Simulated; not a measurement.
# TiO2: C on a O site

What does C on a O site do to the electrons of TiO2? The defect is relaxed in a supercell and its densities are compared with the perfect crystal's.

Program: an electronic-structure code. Level of theory: DFT PBE, scalar-relativistic, plane waves, PAW. These are calculated values, not measurements.

### 1 The structure to begin with

The structure is orthorhombic, space group Imma (No. 74). The conventional cell has a = 5.946 Å, b = 6.575 Å, c = 6.575 Å, α = 90.00°, β = 90.00°, γ = 90.00°. Ti (site symmetry mm2) is surrounded by 6 O at 1.94 to 2.00 Å. Around Ti (site symmetry 2/m) lie 6 O at 1.96 to 2.00 Å. Around O (site symmetry m) lie 3 Ti at 1.94 to 2.00 Å. O (site symmetry m) has 3 Ti at 1.96 to 2.00 Å as nearest neighbours.

Coordinates:

```cif
data_structure
_symmetry_space_group_name_H-M 'Imma'
_symmetry_Int_Tables_number 74
_cell_length_a 5.9463
_cell_length_b 6.5747
_cell_length_c 6.5748
_cell_angle_alpha 90.000
_cell_angle_beta 90.000
_cell_angle_gamma 90.000
_cell_volume 257.05
loop_
_atom_site_label
_atom_site_type_symbol
_atom_site_symmetry_multiplicity
_atom_site_Wyckoff_symbol
_atom_site_fract_x
_atom_site_fract_y
_atom_site_fract_z
_atom_site_occupancy
Ti1 Ti 4 e 0.50000 0.75000 0.25476 1
Ti2 Ti 4 c 0.75000 0.25000 0.25000 1
O1 O 8 i 0.74985 0.25000 0.55492 1
O2 O 8 h 0.50000 0.94510 0.75038 1
```

The runs take a perfect supercell of 48 atoms; the defect goes to fractional position (0.055, 1.000, 0.250).

### 2 The perfect supercell

Input file input.yaml:

```yaml
crystal:
  lattice:
    - [0.0, 0.0, 6.574804]
    - [5.94632, -6.574738, 0.0]
    - [5.94632, 6.574738, 0.0]
  atoms:
    - { symbol: Ti, position: [0.754755, 0.625, 0.375] }
    - { symbol: Ti, position: [0.254755, 0.625, 0.875] }
    - { symbol: Ti, position: [0.254755, 0.125, 0.375] }
    - { symbol: Ti, position: [0.754755, 0.125, 0.875] }
    - { symbol: Ti, position: [0.245245, 0.875, 0.125] }
    - { symbol: Ti, position: [0.745245, 0.875, 0.625] }
    - { symbol: Ti, position: [0.745245, 0.375, 0.125] }
    - { symbol: Ti, position: [0.245245, 0.375, 0.625] }
    - { symbol: Ti, position: [0.75, 0.0, 0.25] }
    - { symbol: Ti, position: [0.25, 0.0, 0.75] }
    - { symbol: Ti, position: [0.25, 0.5, 0.25] }
    - { symbol: Ti, position: [0.75, 0.5, 0.75] }
    - { symbol: Ti, position: [0.25, 0.25, 0.0] }
    - { symbol: Ti, position: [0.75, 0.25, 0.5] }
    - { symbol: Ti, position: [0.75, 0.75, 0.0] }
    - { symbol: Ti, position: [0.25, 0.75, 0.5] }
    - { symbol: O, position: [0.054918, 0.999926, 0.249926] }
    - { symbol: O, position: [0.554918, 0.999926, 0.749926] }
    - { symbol: O, position: [0.554918, 0.499926, 0.249926] }
    - { symbol: O, position: [0.054918, 0.499926, 0.749926] }
    - { symbol: O, position: [0.750384, 0.02745, 0.47255] }
    - { symbol: O, position: [0.250384, 0.02745, 0.97255] }
    - { symbol: O, position: [0.250384, 0.52745, 0.47255] }
    - { symbol: O, position: [0.750384, 0.52745, 0.97255] }
    - { symbol: O, position: [0.054919, 0.750074, 7.4e-05] }
    - { symbol: O, position: [0.554919, 0.750074, 0.500074] }
    - { symbol: O, position: [0.55492, 0.250074, 7.4e-05] }
    - { symbol: O, position: [0.05492, 0.250074, 0.500074] }
    - { symbol: O, position: [0.750383, 0.22255, 0.27745] }
    - { symbol: O, position: [0.250383, 0.22255, 0.77745] }
    - { symbol: O, position: [0.250382, 0.72255, 0.27745] }
    - { symbol: O, position: [0.750382, 0.72255, 0.77745] }
    - { symbol: O, position: [0.249617, 0.27745, 0.22255] }
    - { symbol: O, position: [0.749617, 0.27745, 0.72255] }
    - { symbol: O, position: [0.749618, 0.77745, 0.22255] }
    - { symbol: O, position: [0.249618, 0.77745, 0.72255] }
    - { symbol: O, position: [0.249616, 0.47255, 0.02745] }
    - { symbol: O, position: [0.749616, 0.47255, 0.52745] }
    - { symbol: O, position: [0.749616, 0.97255, 0.02745] }
    - { symbol: O, position: [0.249616, 0.97255, 0.52745] }
    - { symbol: O, position: [0.94508, 0.749926, 0.499926] }
    - { symbol: O, position: [0.44508, 0.749926, 0.999926] }
    - { symbol: O, position: [0.445081, 0.249926, 0.499926] }
    - { symbol: O, position: [0.945081, 0.249926, 0.999926] }
    - { symbol: O, position: [0.945081, 0.500074, 0.250074] }
    - { symbol: O, position: [0.445081, 0.500074, 0.750074] }
    - { symbol: O, position: [0.445082, 7.5e-05, 0.250074] }
    - { symbol: O, position: [0.945082, 7.5e-05, 0.750074] }
basis:
  ecutwfc: 420
  fft_grid_basis: typed
kpoints:
  mp_grid: { grid: [2, 2, 2] }
hamiltonian:
  xc: pbe
  pseudopotentials: { kind: paw }
scf:
  occupations: { method: gaussian, width: 0.05 }
output:
  forces: true
  stress: false
  eigenvalues: true
  bader: false
  write_density: true
  volumetric_format: npy
```

On the command line:

```
$ dft run input.yaml --threads 4 --pin off --max-ram 10240MiB --backend cpu --events-out ev --progress --plain --runs-dir out
```

What it wrote, shortened:

```text
Warning: the atoms were moved onto the symmetric positions of the space group found under crystal.symmetry.tolerance 1.0e-5 (fractional; no operation is sought that the atoms, as they stand in a round, miss by more than twice it, and no atom is moved by as much as it), and the run uses [...]
Warning: RAYON_NUM_THREADS=4 ignored (pool sized by the plan → 4); use --threads N
[...]
Pseudopotentials: kind: paw
Pseudopotential: Ti, paw, valence charge 12, recommended cutoff 420 eV (normal), Ti.paw
Pseudopotential: O, paw, valence charge 6, recommended cutoff 420 eV (normal), O.paw
Functional definition: PBE
[...]
Crystal: 48 atoms, lattice volume = 514.090 Å³
Basis set: ecut = 420 eV, 10071 PW (Γ), exchange–correlation on 90×120×120 points (8 copies of the dense FFT grid, shifted against one another)
[...]
SCF iter   1: F=—  HF=-58218.279504 eV  |F-HF|=—  |Δ(HF+E_count)|=         —  Δρ=2.01e-3  dr2=1.02e-2  ethr=1.77e-3  ⟨swp⟩=4.5  Hψ=5389  notcnv=0  defer=1
[...]
SCF iter   8: F=-58218.292421 eV  HF=-58218.292421 eV  |F-HF|=2.54e-8  |Δ(HF+E_count)|=   5.67e-7  Δρ=4.16e-6  dr2=8.90e-8  ethr=2.60e-11  ⟨swp⟩=6.5  Hψ=5471  notcnv=0
[...]
SCF converged after 8 iterations
Free energy (F): -58218.292421 eV
[...]
E sigma→0 (E₀):  -58218.292421 eV
Fermi energy:    9.609309 eV
[...]
--- Forces (eV/Å), atoms counted from 1 ---
  atom   1  Ti     0.00000000     0.00000000    -0.00134509
  atom   2  Ti    -0.00000000     0.00000000    -0.00134509
  atom   3  Ti     0.00000000    -0.00000000    -0.00134509
  atom   4  Ti     0.00000000     0.00000000    -0.00134509
  atom   5  Ti     0.00000000    -0.00000000     0.00134509
  atom   6  Ti     0.00000000     0.00000000     0.00134509
  atom   7  Ti     0.00000000     0.00000000     0.00134509
  atom   8  Ti     0.00000000    -0.00000000     0.00134509
[...]
--- Band table (eV; the first three rows and the last of 6) ---
[...]
```

Run time: 26 s. Hardware: 4 threads of Arm Neoverse N1, shared host; peak memory 2.7 GiB.

### 3 Relaxing the defect cell


Input file input.yaml:

```yaml
crystal:
  lattice:
    - [0.0, 0.0, 6.574804]
    - [5.94632, -6.574738, 0.0]
    - [5.94632, 6.574738, 0.0]
  atoms:
    - { symbol: Ti, position: [0.754755, 0.625, 0.375] }
    - { symbol: Ti, position: [0.254755, 0.625, 0.875] }
    - { symbol: Ti, position: [0.2477876106, 0.1266000672, 0.375556294], spin: 0.5 }
    - { symbol: Ti, position: [0.754755, 0.125, 0.875] }
    - { symbol: Ti, position: [0.24523014, 0.8713967203, 0.1215925018], spin: 0.5 }
    - { symbol: Ti, position: [0.745245, 0.875, 0.625] }
    - { symbol: Ti, position: [0.745245, 0.375, 0.125] }
    - { symbol: Ti, position: [0.245245, 0.375, 0.625] }
    - { symbol: Ti, position: [0.7508569357, -0.0019785449, 0.2483687354], spin: 0.5 }
    - { symbol: Ti, position: [0.25, 0.0, 0.75] }
    - { symbol: Ti, position: [0.25, 0.5, 0.25] }
    - { symbol: Ti, position: [0.75, 0.5, 0.75] }
    - { symbol: Ti, position: [0.25, 0.25, 0.0] }
    - { symbol: Ti, position: [0.75, 0.25, 0.5] }
    - { symbol: Ti, position: [0.75, 0.75, 0.0] }
    - { symbol: Ti, position: [0.25, 0.75, 0.5] }
    - { symbol: C, position: [0.0554338795, 0.9937310877, 0.2504984356], spin: 0.5 }
    - { symbol: O, position: [0.554918, 0.999926, 0.749926] }
    - { symbol: O, position: [0.554918, 0.499926, 0.249926] }
    - { symbol: O, position: [0.054918, 0.499926, 0.749926] }
    - { symbol: O, position: [0.7544999054, 0.0275674493, 0.4698511875] }
    - { symbol: O, position: [0.2526000332, 0.0330079199, 0.9741336648] }
    - { symbol: O, position: [0.250384, 0.52745, 0.47255] }
    - { symbol: O, position: [0.750384, 0.52745, 0.97255] }
    - { symbol: O, position: [0.0628799303, 0.7542889279, 0.0054903543] }
    - { symbol: O, position: [0.554919, 0.750074, 0.500074] }
    - { symbol: O, position: [0.55492, 0.250074, 7.4e-05] }
    - { symbol: O, position: [0.0503937719, 0.2538266807, 0.4948329061] }
    - { symbol: O, position: [0.753293604, 0.2269902049, 0.2834363008] }
    - { symbol: O, position: [0.250383, 0.22255, 0.77745] }
    - { symbol: O, position: [0.2540374849, 0.7247250448, 0.277650554] }
    - { symbol: O, position: [0.750382, 0.72255, 0.77745] }
    - { symbol: O, position: [0.2579133126, 0.2780882005, 0.2234612716] }
    - { symbol: O, position: [0.749617, 0.27745, 0.72255] }
    - { symbol: O, position: [0.7525028814, 0.7753902578, 0.2187199089] }
    - { symbol: O, position: [0.249618, 0.77745, 0.72255] }
    - { symbol: O, position: [0.249616, 0.47255, 0.02745] }
    - { symbol: O, position: [0.749616, 0.47255, 0.52745] }
    - { symbol: O, position: [0.7437790156, 0.9729671807, 0.0193908421] }
    - { symbol: O, position: [0.2395389464, 0.9706530683, 0.5299462617] }
    - { symbol: O, position: [0.94508, 0.749926, 0.499926] }
    - { symbol: O, position: [0.44508, 0.749926, 0.999926] }
    - { symbol: O, position: [0.445081, 0.249926, 0.499926] }
    - { symbol: O, position: [0.945081, 0.249926, 0.999926] }
    - { symbol: O, position: [0.945081, 0.500074, 0.250074] }
    - { symbol: O, position: [0.445081, 0.500074, 0.750074] }
    - { symbol: O, position: [0.4501353549, 0.0005183587, 0.2530790617] }
    - { symbol: O, position: [0.945082, 7.5e-05, 0.750074] }
magnetization:
  spin_polarized: true
basis:
  ecutwfc: 420
  fft_grid_basis: typed
kpoints:
  mp_grid: { grid: [2, 2, 2] }
hamiltonian:
  xc: pbe
  pseudopotentials: { kind: paw }
scf:
  occupations: { method: gaussian, width: 0.05 }
output:
  forces: true
  stress: false
  eigenvalues: false
  bader: false
  write_density: false
  volumetric_format: npy
  populations: true
relax:
  adjacent_minimum: "off"
  max_steps: 30
  f_tol: 0.05
```

On the command line:

```
$ dft run input.yaml --threads 4 --pin off --max-ram 10240MiB --backend cpu --events-out ev --progress --plain --runs-dir out
```

What it wrote:

```text
settings of this run that can trade accuracy for cost: output.eigenvalues: false. Do not mix this run's numbers with those of runs without the same settings; the input reference describes each key
Warning: RAYON_NUM_THREADS=4 ignored (pool sized by the plan → 4); use --threads N
Engine: dft, aarch64-unknown-linux-gnu
Pseudopotentials: kind: paw
Pseudopotential: Ti, paw, valence charge 12, recommended cutoff 420 eV (normal), Ti.paw
Pseudopotential: C, paw, valence charge 4, recommended cutoff 420 eV (normal), C.paw
Pseudopotential: O, paw, valence charge 6, recommended cutoff 420 eV (normal), O.paw
Functional definition: PBE
  parameter kappa = 0.804
  parameter beta = 0.06672455060314922
  exchange = pbe_x(kappa = kappa, mu = beta*pi^2/3)
  correlation = pbe_c(beta = beta)
Crystal: 48 atoms, lattice volume = 514.090 Å³
Basis set: ecut = 420 eV, 10071 PW (Γ), exchange–correlation on 90×120×120 points (8 copies of the dense FFT grid, shifted against one another)
Bands: 240, of which v1, the nominal top of the filled ones, is band 191 counted from 1 (190 counted from 0)
Symmetry: 1 space group operations
Space group: P1 (ITA 1), of the structure as read, at distance tolerance 8.0e-5 Å
Magnetic group: BNS 1.1 (UNI 1), of the structure as read, at distance tolerance 8.0e-5 Å
k-points: 8
Non-local potential: Ti, projectors of the file, l = 0: 3, l = 1: 2, l = 2: 3, l = 3: 1
Non-local potential: C, projectors of the file, l = 0: 2, l = 1: 2, l = 2: 1
Non-local potential: O, projectors of the file, l = 0: 2, l = 1: 2, l = 2: 1
PAW form: soft (Blöchl's): semilocal exchange-correlation on the pseudo side does not see the compensation charge
PAW one-centre angular grid: Ti, 590 points (default); XC on 64 Gauss nodes
PAW one-centre angular grid: C, 110 points (default); XC on 64 Gauss nodes
PAW one-centre angular grid: O, 110 points (default); XC on 64 Gauss nodes
Initial density: superposition of atomic densities (chi_scale 0.1, normalization cell, long waves kept (reshape's long-wave potential 0.24 eV rms))
Starting moments: Σ|m| = 2 μB on 4 of 48 sites
Initial wavefunctions: pseudopotential atomic-orbital guess
Functional: x = pbe(κ = 0.804, μ = 0.2195149727645171), c = pbe(β = 0.06672455060314922)
SCF iter   1: F=—  HF=-57893.802800 eV  |F-HF|=—  |Δ(HF+E_count)|=         —  Δρ=3.29e-2 (↑3.18e-2 ↓3.29e-2)  dr2=2.28e1  dr2_m=1.77e-1  M=1.083 μB ∫|m|=1.277 μB  β_m=0.30  ethr=3.10e-3  ⟨swp⟩=4.0  Hψ=13592  notcnv=0  defer=15
Mixer restart at iter 1: flushing history
preconditioner: auto → Kerker (q_TF=auto, 2.597 Å⁻¹)  [metal: Δε(μ)=0.013 eV  Ē_g=9.487 eV  σ=0.050 eV  W_gap=0.15  n_scr=156 (ndim 8)  ℏωp=26.1 eV  f_vac=0.000  D(μ)=13.74/eV (n_scr^D=96)]
spin=Collinear: Kerker preconditioning applied to the charge; magnetization (m = ρ↑ − ρ↓) channel mixes plain (no charge-response kernel on spin).
SCF iter   2: F=—  HF=-57894.037341 eV  |F-HF|=—  |Δ(HF+E_count)|=   2.35e-1  Δρ=2.35e-2 (↑2.18e-2 ↓2.35e-2)  dr2=1.26e1  dr2_m=1.08e-1  M=0.913 μB ∫|m|=1.104 μB  β_m=0.52  ethr=3.10e-3  ⟨swp⟩=2.0  Hψ=4530  notcnv=0  defer=663
SCF iter   3: F=—  HF=-57895.642549 eV  |F-HF|=—  |Δ(HF+E_count)|=    1.61e0  Δρ=1.19e-2 (↑1.10e-2 ↓1.19e-2)  dr2=5.40e0  dr2_m=2.82e-2  M=0.747 μB ∫|m|=0.871 μB  β_m=0.62  ethr=3.10e-3  ⟨swp⟩=2.0  Hψ=5497  notcnv=0  defer=663
SCF iter   4: F=—  HF=-57894.397468 eV  |F-HF|=—  |Δ(HF+E_count)|=    1.25e0  Δρ=5.17e-3 (↑5.17e-3 ↓5.03e-3)  dr2=9.40e-1  dr2_m=8.38e-3  M=0.926 μB ∫|m|=0.966 μB  β_m=0.74  ethr=1.41e-3  ⟨swp⟩=2.1  Hψ=6058  notcnv=0  defer=680
SCF iter   5: F=—  HF=-57895.058834 eV  |F-HF|=—  |Δ(HF+E_count)|=   6.61e-1  Δρ=4.31e-3 (↑2.85e-3 ↓4.31e-3)  dr2=2.14e-1  dr2_m=1.89e-2  M=1.259 μB ∫|m|=1.286 μB  β_m=0.83  ethr=2.46e-4  ⟨swp⟩=2.0  Hψ=5984  notcnv=0  defer=680
SCF iter   6: F=—  HF=-57895.167985 eV  |F-HF|=—  |Δ(HF+E_count)|=         —  Δρ=5.18e-3 (↑5.18e-3 ↓5.14e-3)  dr2=1.98e-1  dr2_m=8.30e-2  M=1.978 μB ∫|m|=2.000 μB  β_m=0.83  ethr=5.60e-5  ⟨swp⟩=2.0  Hψ=5981  notcnv=0  defer=680
Mixer restart at iter 6: flushing history
[... 114 lines left out ...]
    - { symbol: O, position: [0.5533979418726314, 0.5047299956695922, 0.25375488810814395] }
    - { symbol: O, position: [0.05382671803360811, 0.5048236495136315, 0.7546306122275434] }
    - { symbol: O, position: [0.7429277314860759, 0.030273309687801037, 0.4764167672746997] }
    - { symbol: O, position: [0.24540671758286442, 0.029904087936237833, 0.9777587994754857] }
    - { symbol: O, position: [0.24872075630385648, 0.5320836923623146, 0.47655583478721547] }
    - { symbol: O, position: [0.7487227189161622, 0.5285528579879231, 0.975161479241311] }
    - { symbol: O, position: [0.05231969496573424, 0.7507929685779136, 0.0005154834745247361] }
    - { symbol: O, position: [0.5535669020451242, 0.7523685219180365, 0.501732725073436] }
    - { symbol: O, position: [0.5534912498608627, 0.25190732348974465, 0.0021544845186045603] }
    - { symbol: O, position: [0.0574330194245833, 0.2551897810563232, 0.5048953653962072] }
    - { symbol: O, position: [0.7429733046415224, 0.2266754393161906, 0.2799965589367779] }
    - { symbol: O, position: [0.2486627795044446, 0.2268158417331298, 0.781837650335029] }
    - { symbol: O, position: [0.24544472147101548, 0.7281634113518509, 0.27968635276687426] }
    - { symbol: O, position: [0.7488955579599404, 0.7254130423797915, 0.7782595695045942] }
    - { symbol: O, position: [0.25778834022269626, 0.281295219341116, 0.2275902319924742] }
    - { symbol: O, position: [0.7538886158573532, 0.28014588036793275, 0.7264872209007432] }
    - { symbol: O, position: [0.7503856332697026, 0.7760528945450065, 0.22301744878270158] }
    - { symbol: O, position: [0.24950204854427124, 0.780496443880218, 0.7256449296121759] }
    - { symbol: O, position: [0.2496143864793902, 0.47593726151858456, 0.0302816439205304] }
    - { symbol: O, position: [0.7539308792254329, 0.4768263638988315, 0.5299377080048822] }
    - { symbol: O, position: [0.7503044650856924, 0.9732624444967943, 0.025762243154110187] }
    - { symbol: O, position: [0.25774973452863487, 0.9778434352838521, 0.5310137602049916] }
    - { symbol: O, position: [0.9462960392658464, 0.7563867242704766, 0.5028322742936285] }
    - { symbol: O, position: [0.4447494586023459, 0.7531666209866886, 1.0029202541043516] }
    - { symbol: O, position: [0.453487664996146, 0.2633454914909712, 0.5130303411523471] }
    - { symbol: O, position: [0.9461508353799482, 0.25317419253526924, 1.006037935918166] }
    - { symbol: O, position: [0.9464873440391254, 0.5014453196797006, 0.2533041296448322] }
    - { symbol: O, position: [0.4465884194809576, 0.5046785037771114, 0.7543786016006565] }
    - { symbol: O, position: [0.43836868675343404, -0.0020645336962558936, 0.24747815036024548] }
    - { symbol: O, position: [0.9465128265443381, 0.003511066991596923, 0.751212332713447] }
--- Löwdin populations: 48 sites ---
  site symbol       q [e]    m [muB]
     0     Ti     10.6403     0.0051
     1     Ti     10.6431     0.0018
     2     Ti     10.7291     0.1094
     3     Ti     10.6403     0.0052
     4     Ti     10.6944     0.0912
     5     Ti     10.6405     0.0077
     6     Ti     10.6405     0.0078
     7     Ti     10.6512     0.0052
     8     Ti     10.7399     0.0676
     9     Ti     10.6412     0.0201
    10     Ti     10.6414     0.0201
    11     Ti     10.6409     0.0009
    12     Ti     10.6384     0.0026
    13     Ti     10.6408     0.0091
    14     Ti     10.6447     0.0067
    15     Ti     10.6384     0.0026
    16      C      4.4699     1.2720
    17      O      6.6380     0.0052
    18      O      6.6380     0.0052
    19      O      6.6379     0.0000
    20      O      6.6384     0.0441
    21      O      6.6425     0.0185
    22      O      6.6394    -0.0001
    23      O      6.6408     0.0012
    24      O      6.6422     0.0016
    25      O      6.6440     0.0003
    26      O      6.6436     0.0003
    27      O      6.6244     0.0194
    28      O      6.6383     0.0443
    29      O      6.6394    -0.0001
    30      O      6.6428     0.0184
    31      O      6.6409     0.0012
    32      O      6.6352     0.0244
    33      O      6.6384     0.0010
    34      O      6.6369     0.0340
    35      O      6.6417    -0.0007
    36      O      6.6417    -0.0007
    37      O      6.6384     0.0010
    38      O      6.6367     0.0340
    39      O      6.6358     0.0244
    40      O      6.6405     0.0000
    41      O      6.6288     0.0437
    42      O      6.6294     0.0032
    43      O      6.6410     0.0000
    44      O      6.6433     0.0018
    45      O      6.6388     0.0012
    46      O      6.6200     0.0281
    47      O      6.6434     0.0018
  spilling = 0.003258 (of n_electrons = 382.000000)
settings of this run that can trade accuracy for cost: output.eigenvalues: false. Do not mix this run's numbers with those of runs without the same settings; the input reference describes each key
```

It took 17 min on 4 threads of Arm Neoverse N1, shared host; peak memory 3.6 GiB.

```csv
step,energy from step 1 (eV),largest force component (eV/Å)
1,0.000,2.186
2,-0.428,1.048
3,-0.597,0.651
4,-0.639,0.729
5,-0.656,0.543
6,-0.706,0.599
7,-0.764,0.162
8,-0.813,0.151
9,-0.824,0.170
10,-0.835,0.061
11,-0.837,0.048
```

(Continued in part 2 of 4.)
